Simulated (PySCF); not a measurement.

A base run and a few variants of its settings.

Method: each script names its method and basis; program: PySCF 2.14.0.

1 further run of the same task is left out (it didn't finish).

## (1) The system as given

AsN⁺: 2 atoms, charge 1, spin multiplicity 2.

No contacts short enough for the rule that draws bonds.

## (2) Base script

File input.py:

```python
from pyscf import gto, dft, tdscf

mol = gto.M(
    atom='As 0 0 0; N 0 0 2.219',
    basis='ano-rcc-vdzp',
    charge=1,
    spin=1,
    verbose=4,
)
mf = dft.UKS(mol, xc='m06l')
mf = mf.sfx2c1e()
mf.kernel()
td = tdscf.TDA(mf)
td.nstates = 3
td.kernel()
td.analyze()
mf.dip_moment()
print('orbital energies (hartree):', [e[max(0, n-3):n+3].round(4) for e, n in zip(mf.mo_energy, mol.nelec)])
```

Started as:

```
$ OMP_NUM_THREADS=1 python input.py
```

Its log is not repeated here.

It gives: E(SCF) = -2314.982211 Eh, ⟨S²⟩ = 1.565, excitations 0.35, 0.83, 2.35 eV.

⟨S²⟩ = 1.56 against 0.75 for a pure state: the determinant is spin-contaminated. The bond length is a typed value, not an optimised one. The dipole of an ion depends on the origin.

## (3) Cc-pvdz (X2C off)

Run 1 changes basis set: ano-rcc-vdzp → cc-pvdz; spin-free X2C: on → off.

input.py: that of step 2 with these lines changed.

```diff
@@ -4,3 +4,3 @@
     atom='As 0 0 0; N 0 0 2.219',
-    basis='ano-rcc-vdzp',
+    basis='cc-pvdz',
     charge=1,
@@ -10,3 +10,2 @@
 mf = dft.UKS(mol, xc='m06l')
-mf = mf.sfx2c1e()
 mf.kernel()
```

Started as:

```
$ OMP_NUM_THREADS=1 python input.py
```

Log:

```text
PySCF version 2.14.0

[INPUT] verbose = 4
[INPUT] num. atoms = 2
[INPUT] num. electrons = 39
[INPUT] charge = 1
[INPUT] spin (= nelec alpha-beta = 2S) = 1
[INPUT] symmetry False subgroup None
[INPUT] Mole.unit = angstrom
[INPUT] Symbol           X                Y                Z      unit          X                Y                Z       unit  Magmom
[INPUT]  1 As     0.000000000000   0.000000000000   0.000000000000 AA    0.000000000000   0.000000000000   0.000000000000 Bohr   0.0
[INPUT]  2 N      0.000000000000   0.000000000000   2.219000000000 AA    0.000000000000   0.000000000000   4.193302270410 Bohr   0.0

nuclear repulsion = 55.0878484553943
number of shells = 11
number of NR pGTOs = 103
number of NR cGTOs = 41
basis = cc-pvdz
ecp = {}

******** <class 'pyscf.dft.uks.UKS'> ********
method = UKS
initial guess = minao
damping factor = 0
level_shift factor = 0
DIIS = <class 'pyscf.scf.diis.CDIIS'>
diis_start_cycle = 1
diis_space = 8
diis_damp = 0
SCF conv_tol = 1e-09
SCF conv_tol_grad = None
SCF max_cycles = 50
direct_scf = True
direct_scf_tol = 1e-13
number electrons alpha = 20  beta = 19
XC library pyscf.dft.libxc version 7.0.0
    S. Lehtola, C. Steigemann, M. J.T. Oliveira, and M. A.L. Marques.,  SoftwareX 7, 1–5 (2018)
XC functionals = m06l
    Y. Zhao and D. G. Truhlar.,  J. Chem. Phys. 125, 194101 (2006)
    Y. Zhao and D. G. Truhlar.,  J. Chem. Phys. 125, 194101 (2006)
    Y. Zhao and D. G. Truhlar.,  Theor. Chem. Acc. 120, 215 (2008)
radial grids:
    Treutler-Ahlrichs [JCP 102, 346 (1995); DOI:10.1063/1.469408] (M4) radial grids

becke partition: Becke, JCP 88, 2547 (1988); DOI:10.1063/1.454033
pruning grids: <function nwchem_prune>
grids dens level: 3
symmetrized grids: False
atomic radii adjust function: <function treutler_atomic_radii_adjust>
small_rho_cutoff = 0
Set gradient conv threshold to 3.16228e-05
tot grids = 34328
init E= -2289.43919768593
[... the frontier-level lines of each cycle are left out ...]

cycle= 1 E= -2289.92353760542  delta_E= -0.484  |g|= 0.264  |ddm|= 1.06
cycle= 2 E= -2287.6946818086  delta_E= 2.23  |g|= 1.31  |ddm|= 1.57
cycle= 3 E= -2289.83261803373  delta_E= -2.14  |g|= 0.508  |ddm|= 1.62
cycle= 4 E= -2289.9013923888  delta_E= -0.0688  |g|= 0.378  |ddm|= 0.096
cycle= 5 E= -2289.93039792034  delta_E= -0.029  |g|= 0.305  |ddm|= 0.197
cycle= 6 E= -2289.94264699561  delta_E= -0.0122  |g|= 0.274  |ddm|= 0.046
cycle= 7 E= -2289.99681247871  delta_E= -0.0542  |g|= 0.0669  |ddm|= 0.302
cycle= 8 E= -2290.00048874905  delta_E= -0.00368  |g|= 0.036  |ddm|= 0.0869
cycle= 9 E= -2290.00192992777  delta_E= -0.00144  |g|= 0.00963  |ddm|= 0.0747
cycle= 10 E= -2290.00201527968  delta_E= -8.54e-05  |g|= 0.00245  |ddm|= 0.0152
[... 24 lines of further cycles left out ...]
cycle= 35 E= -2290.00203028396  delta_E= -1.16e-07  |g|= 1.39e-05  |ddm|= 0.0154
cycle= 36 E= -2290.00202990777  delta_E= 3.76e-07  |g|= 0.000643  |ddm|= 0.0635
cycle= 37 E= -2290.00202996489  delta_E= -5.71e-08  |g|= 0.000609  |ddm|= 0.000498
cycle= 38 E= -2290.0020300667  delta_E= -1.02e-07  |g|= 0.000543  |ddm|= 0.000716
cycle= 39 E= -2290.00203010182  delta_E= -3.51e-08  |g|= 0.000518  |ddm|= 0.000462
cycle= 40 E= -2290.00203019791  delta_E= -9.61e-08  |g|= 0.000443  |ddm|= 0.00541
cycle= 41 E= -2290.00203024503  delta_E= -4.71e-08  |g|= 0.000402  |ddm|= 0.00346
cycle= 42 E= -2290.00203045532  delta_E= -2.1e-07  |g|= 6.52e-05  |ddm|= 0.004
cycle= 43 E= -2290.00203046134  delta_E= -6.02e-09  |g|= 1.01e-05  |ddm|= 0.0013
cycle= 44 E= -2290.00203046141  delta_E= -7.55e-11  |g|= 6.5e-07  |ddm|= 0.000196
Extra cycle  E= -2290.00203046142  delta_E= -4.09e-12  |g|= 1.26e-06  |ddm|= 4.08e-06
converged SCF energy = -2290.00203046142  <S^2> = 1.5596588  2S+1 = 2.6904712

******** <class 'pyscf.tdscf.uks.TDA'> for <class 'pyscf.dft.uks.UKS'> ********
nstates = 3
deg_eia_thresh = 1.000e-03
wfnsym = None
conv_tol = 1e-05
eigh lindep = 1e-12
eigh level_shift = 0
eigh max_cycle = 100

Excitation energies (eV)
[0.36811912 0.81574688 2.39279173]

** Excitation energies and oscillator strengths **
Excited State   1:      0.36812 eV   3368.05 nm  f=0.0000
      19b ->   20b      0.99769
Excited State   2:      0.81575 eV   1519.89 nm  f=0.0002
      18b ->   20b     -0.99539
Excited State   3:      2.39279 eV    518.16 nm  f=0.0000
      20a ->   21a     -0.99609

** Transition electric dipole moments (AU) **
state          X           Y           Z        Dip. S.      Osc.
  1         0.0000     -0.0000     -0.0000      0.0000      0.0000
  2         0.0719      0.0713      0.0000      0.0103      0.0002
  3        -0.0000      0.0000     -0.0000      0.0000      0.0000

** Transition velocity dipole moments (imaginary part, AU) **
state          X           Y           Z        Dip. S.      Osc.
  1        -0.0000      0.0000     -0.0000      0.0000      0.0000
  2         0.0030      0.0030      0.0000      0.0000      0.0004
  3         0.0000     -0.0000      0.0000      0.0000      0.0000

** Transition magnetic dipole moments (imaginary part, AU) **
state          X           Y           Z
  1        -0.0000     -0.0000      1.0061
  2        -0.2574      0.2593     -0.0000
  3        -0.0000     -0.0000      0.0406

WARN: System has nonzero charge 1; the dipole moment is origin-dependent.
Location of origin: [0. 0. 0.]

Dipole moment(X, Y, Z, Debye): -0.00000, -0.00000,  0.42522
orbital energies (hartree): [array([-0.5609, -0.5584, -0.5504, -0.461 , -0.4278, -0.3498]), array([-0.8067, -0.5259, -0.5126, -0.4882, -0.3688, -0.364 ])]
```

Run time: 30 s. Hardware: 1 thread of Arm Neoverse V1, shared host.

This run: E(SCF) = -2290.002030 Eh, ⟨S²⟩ = 1.560, excitations 0.37, 0.82, 2.39 eV.

## (4) Side by side

| run | E(SCF) (hartree) | from base (eV) | cycles | gap, α spin (eV) | after the SCF |
| --- | --- | --- | --- | --- | --- |
| base | -2314.982211 | 0 | 49 | 2.39 | lowest root found 0.35 eV |
| cc-pvdz (X2C off) | -2290.002030 | not comparable | 44 | 2.43 | lowest root found 0.37 eV |

Distance from each run's final energy (log10 hartree) by cycle:

| run | cycle 1 | cycle 2 | cycle 3 | cycle 5 | cycle 8 | cycle 12 |
| --- | --- | --- | --- | --- | --- | --- |
| base | -1.0 | 0.4 | -0.6 | -0.6 | -0.6 | -1.8 |
| cc-pvdz (X2C off) | -1.1 | 0.4 | -0.8 | -1.1 | -2.8 | -5.8 |

What this shows: Total energies from different bases, Hamiltonians or methods carry different errors, so properties are taken as differences within one set-up.
